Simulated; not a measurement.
# Co3Sn2S2: single point, part 2 of 2

The task, for Co3Sn2S2: 2 runs in a chain (single point).

DFT LDA, scalar-relativistic, plane waves, PAW.

**3. Single point**

Input file input.yaml:

```yaml
crystal:
  lattice:
    - [2.678695, 1.5465452793, 4.3758]
    - [-2.678695, 1.5465452793, 4.3758]
    - [0.0, -3.0930905587, 4.3758]
  atoms:
    - { symbol: Co, position: [0.0, 0.0, 0.5], spin: 0.5 }
    - { symbol: Co, position: [0.5, 0.0, 0.0], spin: 0.5 }
    - { symbol: Co, position: [0.0, 0.5, 0.0], spin: 0.5 }
    - { symbol: Sn, position: [0.5, 0.5, 0.5] }
    - { symbol: Sn, position: [0.0, 0.0, 0.0] }
    - { symbol: S, position: [0.283, 0.283, 0.283] }
    - { symbol: S, position: [0.717, 0.717, 0.717] }
magnetization:
  spin_polarized: true
scf:
  occupations: { method: fermi_dirac, width: 0.02 }
output:
  forces: true
  stress: true
  populations: true
  eigenstates:
    nscf_kmesh: { grid: [20, 20, 20] }
    top_band: c70
    magnetocrystalline_anisotropy: {}
hamiltonian:
  xc: lda
kpoints:
  mp_grid: { grid: [12, 12, 12] }
```

Started as:

```console
> dft run input.yaml --threads 8 --pin off --max-ram 16384MiB --backend cpu --events-out ev --progress --plain --runs-dir out
```

Standard output:

```text
Warning: RAYON_NUM_THREADS=8 ignored (pool sized by the plan → 8); use --threads N
Engine: dft, aarch64-unknown-linux-gnu
Pseudopotentials: kind: paw
Pseudopotential: Co, paw, valence charge 17, recommended cutoff 420 eV (normal), Co.paw
Pseudopotential: Sn, paw, valence charge 14, recommended cutoff 420 eV (normal), Sn.paw
Pseudopotential: S, paw, valence charge 6, recommended cutoff 420 eV (normal), S.paw
Functional definition: SPW92
  exchange = slater_x
  correlation = pw_c
Crystal: 7 atoms, lattice volume = 108.766 Å³
Basis set: ecut = 420 eV, 2109 PW (Γ)
Bands: 56, of which v1, the nominal top of the filled ones, is band 46 counted from 1 (45 counted from 0)
Symmetry: 12 space group operations
Space group: R-3m (ITA 166), of the structure as read, at distance tolerance 4.8e-5 Å
Magnetic group: BNS 166.97 (UNI 1327), of the structure as read, at distance tolerance 4.8e-5 Å
k-points: 189 of 1728
Non-local potential: Co, projectors of the file, l = 0: 3, l = 1: 2, l = 2: 3, l = 3: 1
Non-local potential: Sn, projectors of the file, l = 0: 2, l = 1: 2, l = 2: 2, l = 3: 2
Non-local potential: S, projectors of the file, l = 0: 2, l = 1: 2, l = 2: 2
PAW form: soft (Blöchl's): semilocal exchange-correlation on the pseudo side does not see the compensation charge
PAW frozen core: Co, regenerated for the run's functional, and the local potential with it (the file was generated under x = pbe(κ = 0.804, μ = 0.2195149727645171), c = pbe(β = 0.06672455060314922))
PAW frozen core: Sn, regenerated for the run's functional, and the local potential with it (the file was generated under x = pbe(κ = 0.804, μ = 0.2195149727645171), c = pbe(β = 0.06672455060314922))
PAW frozen core: S, regenerated for the run's functional, and the local potential with it (the file was generated under x = pbe(κ = 0.804, μ = 0.2195149727645171), c = pbe(β = 0.06672455060314922))
PAW one-centre angular grid: Co, 590 points (default); XC on 64 Gauss nodes
PAW one-centre angular grid: Sn, 590 points (default); XC on 64 Gauss nodes
PAW one-centre angular grid: S, 110 points (default); XC on 64 Gauss nodes
Initial density: superposition of atomic densities (chi_scale 0.1, normalization cell, long waves kept (reshape's long-wave potential 0.01 eV rms))
Starting moments: Σ|m| = 1.5 μB on 3 of 7 sites
Initial wavefunctions: pseudopotential atomic-orbital guess
Functional: x = slater, c = lda
SCF iter   1: F=—  HF=-28682.601571 eV  |F-HF|=—  |Δ(HF+E_count)|=         —  Δρ=4.62e-2 (↑3.46e-2 ↓4.62e-2)  dr2=1.11e1  dr2_m=9.99e-2  M=0.999 μB ∫|m|=1.147 μB  β_m=0.30  ethr=3.10e-3  ⟨swp⟩=6.2  Hψ=80449  notcnv=0
Mixer restart at iter 1: flushing history
preconditioner: auto → Kerker (q_TF=auto, 2.648 Å⁻¹)  [metal: Δε(μ)=0.015 eV  Ē_g=12.262 eV  σ=0.020 eV  W_gap=0.19  n_scr=26 (ndim 8)  ℏωp=29.1 eV  f_vac=0.000  D(μ)=1.51/eV (n_scr^D=8)]
spin=Collinear: Kerker preconditioning applied to the charge; magnetization (m = ρ↑ − ρ↓) channel mixes plain (no charge-response kernel on spin).
SCF iter   2: F=—  HF=-28686.882371 eV  |F-HF|=—  |Δ(HF+E_count)|=    4.28e0  Δρ=3.01e-2 (↑2.25e-2 ↓3.01e-2)  dr2=6.77e0  dr2_m=5.01e-2  M=0.998 μB ∫|m|=1.135 μB  β_m=0.58  ethr=3.10e-3  ⟨swp⟩=2.1  Hψ=32857  notcnv=0  defer=842
SCF iter   3: F=—  HF=-28690.045887 eV  |F-HF|=—  |Δ(HF+E_count)|=    3.16e0  Δρ=2.49e-2 (↑1.81e-2 ↓2.49e-2)  dr2=3.79e0  dr2_m=1.39e-2  M=0.900 μB ∫|m|=1.032 μB  β_m=0.57  ethr=3.10e-3  ⟨swp⟩=3.0  Hψ=35605  notcnv=0  defer=854
SCF iter   4: F=—  HF=-28687.982304 eV  |F-HF|=—  |Δ(HF+E_count)|=    2.06e0  Δρ=2.45e-2 (↑2.45e-2 ↓2.27e-2)  dr2=1.19e0  dr2_m=8.56e-3  M=0.824 μB ∫|m|=0.975 μB  β_m=0.68  ethr=3.10e-3  ⟨swp⟩=3.1  Hψ=37300  notcnv=0  defer=879
SCF iter   5: F=—  HF=-28689.309461 eV  |F-HF|=—  |Δ(HF+E_count)|=    1.33e0  Δρ=1.82e-2 (↑1.56e-2 ↓1.82e-2)  dr2=7.44e-1  dr2_m=3.01e-3  M=0.891 μB ∫|m|=1.039 μB  β_m=0.84  ethr=1.30e-3  ⟨swp⟩=2.0  Hψ=30318  notcnv=0  defer=881
SCF iter   6: F=—  HF=-28689.576800 eV  |F-HF|=—  |Δ(HF+E_count)|=   2.67e-1  Δρ=2.98e-3 (↑2.17e-3 ↓2.98e-3)  dr2=2.04e-2  dr2_m=2.24e-4  M=0.933 μB ∫|m|=1.088 μB  β_m=0.92  ethr=8.18e-4  ⟨swp⟩=2.2  Hψ=29700  notcnv=0  defer=881
SCF iter   7: F=—  HF=-28689.581567 eV  |F-HF|=—  |Δ(HF+E_count)|=   4.77e-3  Δρ=5.18e-4 (↑4.93e-4 ↓5.18e-4)  dr2=8.44e-4  dr2_m=1.12e-4  M=0.942 μB ∫|m|=1.103 μB  β_m=0.93  ethr=2.24e-5  ⟨swp⟩=2.1  Hψ=44916  notcnv=0  defer=875
SCF iter   8: F=—  HF=-28689.581543 eV  |F-HF|=—  |Δ(HF+E_count)|=   2.44e-5  Δρ=3.69e-4 (↑1.95e-4 ↓3.69e-4)  dr2=3.02e-4  dr2_m=9.80e-6  M=0.944 μB ∫|m|=1.108 μB  β_m=0.91  ethr=9.28e-7  ⟨swp⟩=2.0  Hψ=31678  notcnv=0  defer=875
SCF iter   9: F=—  HF=-28689.581528 eV  |F-HF|=—  |Δ(HF+E_count)|=   1.54e-5  Δρ=9.91e-5 (↑9.91e-5 ↓9.39e-5)  dr2=2.39e-5  dr2_m=2.97e-8  M=0.945 μB ∫|m|=1.110 μB  β_m=0.95  ethr=3.32e-7  ⟨swp⟩=2.0  Hψ=25138  notcnv=0  defer=875
SCF iter  10: F=—  HF=-28689.581525 eV  |F-HF|=—  |Δ(HF+E_count)|=   3.08e-6  Δρ=7.53e-5 (↑6.10e-5 ↓7.53e-5)  dr2=1.58e-5  dr2_m=5.91e-8  M=0.945 μB ∫|m|=1.110 μB  β_m=0.98  ethr=2.63e-8  ⟨swp⟩=2.0  Hψ=29462  notcnv=0  defer=875
SCF iter  11: F=—  HF=-28689.581525 eV  |F-HF|=—  |Δ(HF+E_count)|=   1.26e-7  Δρ=3.77e-5 (↑2.73e-5 ↓3.77e-5)  dr2=3.44e-6  dr2_m=3.06e-8  M=0.945 μB ∫|m|=1.110 μB  β_m=0.89  ethr=1.73e-8  ⟨swp⟩=1.2  Hψ=21297  notcnv=0  defer=875
SCF iter  12: F=—  HF=-28689.581525 eV  |F-HF|=—  |Δ(HF+E_count)|=   1.10e-7  Δρ=5.19e-6 (↑9.00e-7 ↓5.19e-6)  dr2=2.40e-8  dr2_m=6.36e-9  M=0.945 μB ∫|m|=1.110 μB  β_m=0.95  ethr=3.78e-9  ⟨swp⟩=2.0  Hψ=25608  notcnv=0  defer=875
SCF iter  13: F=-28689.581525 eV  HF=-28689.581525 eV  |F-HF|=1.08e-8  |Δ(HF+E_count)|=   6.57e-9  Δρ=1.96e-6 (↑1.96e-6 ↓1.32e-6)  dr2=1.18e-8  dr2_m=1.27e-10  M=0.945 μB ∫|m|=1.110 μB  ethr=2.64e-11  ⟨swp⟩=9.5  Hψ=84952  notcnv=0
SCF 1 converged in 13 iterations: F = -28689.581525 eV  dr2 = 1.18e-8
NSCF: frozen V_eff on 781 k-points
Magnetocrystalline anisotropy: 0 of 781 k-points coupled
Magnetocrystalline anisotropy: 54 of 781 k-points coupled
Magnetocrystalline anisotropy: 108 of 781 k-points coupled
Magnetocrystalline anisotropy: 162 of 781 k-points coupled
Magnetocrystalline anisotropy: 216 of 781 k-points coupled
Magnetocrystalline anisotropy: 270 of 781 k-points coupled
Magnetocrystalline anisotropy: 324 of 781 k-points coupled
Magnetocrystalline anisotropy: 378 of 781 k-points coupled
Magnetocrystalline anisotropy: 432 of 781 k-points coupled
Magnetocrystalline anisotropy: 486 of 781 k-points coupled
Magnetocrystalline anisotropy: 540 of 781 k-points coupled
Magnetocrystalline anisotropy: 594 of 781 k-points coupled
Magnetocrystalline anisotropy: 648 of 781 k-points coupled
Magnetocrystalline anisotropy: 702 of 781 k-points coupled
Magnetocrystalline anisotropy: 756 of 781 k-points coupled
Magnetocrystalline anisotropy: 781 of 781 k-points coupled
SCF converged after 13 iterations
Magnetization: 0.9446 μB (45.9723 up, 45.0277 down)
Absolute magnetization: 1.1056 μB (∫|ρ↑−ρ↓|, with the PAW one-centre terms)
Spin contamination: 0.0124 ħ² per cell (⟨S²⟩ above its minimum at these occupations)
Per-site moments (μB) at R_I (Å): [(0.31523572800623806, 0.8965592607982574), (0.31523572800623834, 0.8965592607982574), (0.3152357280062388, 0.8965592607982574), (0.00026570849663067205, 1.1049616875022967), (-0.005221335587180392, 1.105215885747759), (0.010323150175104979, 0.8965592607982574), (0.010323150175105168, 0.8965592607982575)]
Free energy (F): -28689.581525 eV
Harris-Foulkes:  -28689.581525 eV  (|F-HF|=1.08e-8)
Internal energy: -28689.577270 eV  (E = F + TS)
E sigma→0 (E₀):  -28689.579397 eV
Entropy (-TS):   -0.004255 eV (-0.608 meV/atom)
Fermi energy:    13.760129 eV
--- Per-component energies (eV) ---
  E_band       = -980.311321
  E_kinetic    = 1961.947254
  E_local      = -13426.333475  (includes V_loc(G=0)·N_el)
  E_nonlocal   = 1394.446963
  E_hartree    = 6143.308898
  E_xc         = -1425.190363
  E_vxc        = -989.305788  (∫ρ·V_xc dr)
  E_paw        = -13495.920936  (= ΣΔE_a)
  E_vpaw       = -2207.697451  (= ΣTr[D̂ρ^β])
  E_aug_tail   = 0.000163  (compensation charges beyond the density's cutoff)
  E_ewald      = -9844.246716
  E_core_change = 2.410943  (= ΣΔE_core)
  E_smearing   = -0.004255  (= −TS)
  E_closure    = 0.000000  (closes the sum)
  Σ components = -28689.581525   (vs F -28689.581525, Δ=0.00e0)
--- Forces (eV/Å), atoms counted from 1 ---
  atom   1  Co    -0.00000000    -0.00000000    -0.00000000
  atom   2  Co     0.00000000     0.00000000     0.00000000
  atom   3  Co     0.00000000    -0.00000000    -0.00000000
  atom   4  Sn    -0.00000000     0.00000000     0.00000000
  atom   5  Sn     0.00000000    -0.00000000     0.00000000
  atom   6  S     -0.00000000     0.00000000    -1.06118163
  atom   7  S      0.00000000    -0.00000000     1.06118163
  max |Σ_I F_I| component: 1.01e-18 eV/Å
--- Stress (GPa, compression-positive) ---
       -8.672356       0.000000      -0.000000
        0.000000      -8.672356       0.000000
       -0.000000       0.000000     -10.151616
  P = ⅓ Tr σ = -9.1654 GPa (-91.654 kbar)
--- Band table (eV; the first three rows and the last of 378) ---
  k-point 0 ↑: bands = ["-80.4905", "-80.4791", "-80.4791", "-44.6046", "-44.5358", "-44.5358", "-44.0829", "-44.0489", "-44.0489", "-44.0064", "-44.0064", "-43.9779", "-7.8210", "-7.8210", "-7.7770", "-7.7539", "-7.7539", "-7.7049", "-7.6744", "-7.6744", "-7.6007", "-7.6007", "-1.3776", "0.5331", "5.2252", "6.9479", "7.5831", "7.7304", "7.7304", "8.8762", "9.7987", "9.7987", "10.9827", "10.9827", "11.0271", "11.1271", "11.1271", "11.4503", "11.8916", "11.8916", "12.3093", "12.3093", "12.7778", "12.8241", "12.8241", "13.4699", "13.7656", "13.7656", "13.8392", "14.3609", "17.0684", "17.0684", "17.5699", "17.5699", "17.8742", "22.0980"]
  k-point 1 ↑: bands = ["-80.4903", "-80.4792", "-80.4791", "-44.6035", "-44.5368", "-44.5358", "-44.0823", "-44.0490", "-44.0483", "-44.0070", "-44.0063", "-43.9785", "-7.8207", "-7.8206", "-7.7763", "-7.7530", "-7.7528", "-7.7049", "-7.6751", "-7.6750", "-7.6009", "-7.6005", "-1.3454", "0.5037", "5.2105", "6.8662", "7.5769", "7.7143", "7.7390", "8.8870", "9.7237", "9.8654", "10.8795", "10.9265", "11.0320", "11.1050", "11.1655", "11.5115", "11.9012", "11.9280", "12.3303", "12.3677", "12.7759", "12.8420", "12.8456", "13.4905", "13.7722", "13.7925", "13.9933", "14.4104", "16.9001", "16.9556", "17.5829", "17.7897", "17.9922", "21.9402"]
  k-point 2 ↑: bands = ["-80.4898", "-80.4798", "-80.4791", "-44.6003", "-44.5396", "-44.5356", "-44.0805", "-44.0496", "-44.0469", "-44.0088", "-44.0062", "-43.9802", "-7.8200", "-7.8194", "-7.7745", "-7.7507", "-7.7496", "-7.7051", "-7.6769", "-7.6766", "-7.6014", "-7.5998", "-1.2504", "0.4162", "5.1721", "6.5942", "7.5504", "7.7680", "7.8147", "8.8851", "9.5200", "9.9785", "10.7221", "10.8313", "10.9559", "11.0955", "11.2341", "11.6853", "11.8868", "12.0071", "12.3863", "12.4919", "12.7651", "12.8675", "12.8934", "13.5687", "13.7404", "13.8792", "14.4480", "14.5718", "16.5457", "16.7798", "17.5425", "18.2609", "18.3958", "21.4927"]
  k-point 188 ↓: bands = ["-80.1189", "-80.1073", "-80.1073", "-44.2343", "-44.1694", "-44.1694", "-43.7454", "-43.7017", "-43.7017", "-43.6409", "-43.6409", "-43.6083", "-7.8148", "-7.8148", "-7.7709", "-7.7327", "-7.7327", "-7.7054", "-7.6844", "-7.6844", "-7.6084", "-7.6084", "-0.5028", "-0.2183", "4.4756", "5.9942", "8.0860", "8.0860", "8.6043", "8.6043", "9.0506", "9.7009", "9.9068", "10.9168", "10.9168", "11.3833", "11.3833", "11.7518", "12.6101", "12.6101", "12.9847", "13.0387", "13.0387", "13.3885", "13.3885", "13.9292", "14.3284", "14.3284", "15.3268", "16.2942", "17.3408", "17.3408", "17.7074", "19.8189", "19.8189", "19.8558"]
--- Löwdin populations: 7 sites ---
  site symbol       q [e]    m [muB]
     0     Co     16.6143     0.3140
     1     Co     16.6143     0.3140
     2     Co     16.6143     0.3140
     3     Sn     14.0692    -0.0124
     4     Sn     14.0462    -0.0174
     5      S      6.1589     0.0279
     6      S      6.1589     0.0279
  spilling = 0.007954 (of n_electrons = 91.000000)
```

Wall time 3.5 min (8 threads of Arm Neoverse V2, shared host); peak memory 7.9 GiB.

By site:

| atom | moment in the atom's sphere (μB) | Löwdin electrons |
| --- | --- | --- |
| Co1 | 0.32 | 16.61 |
| Co2 | 0.32 | 16.61 |
| Co3 | 0.32 | 16.61 |
| Sn4 | 0.00 | 14.07 |
| Sn5 | -0.01 | 14.05 |
| S6 | 0.01 | 6.16 |
| S7 | 0.01 | 6.16 |

The Löwdin counts miss 0.72 of the 91 electrons, which the atomic orbitals do not span, so they are no charges.

**4. Summary of results**

What follows sums up all 2 parts.

```
step  volume (Å³/atom)  pressure (GPa)  energy above the lowest (meV/atom)  gap on the mesh (eV)  moment (μB/cell)  largest site moment (μB)     time
   2             15.54            -9.2                                 0.0                  0.00              0.94                      0.32     78 s
   3             15.54            -9.2                                 0.0                  0.00              0.94                      0.32  3.5 min
```

Other magnetic orders or occupations could lie lower; they were not searched in full.
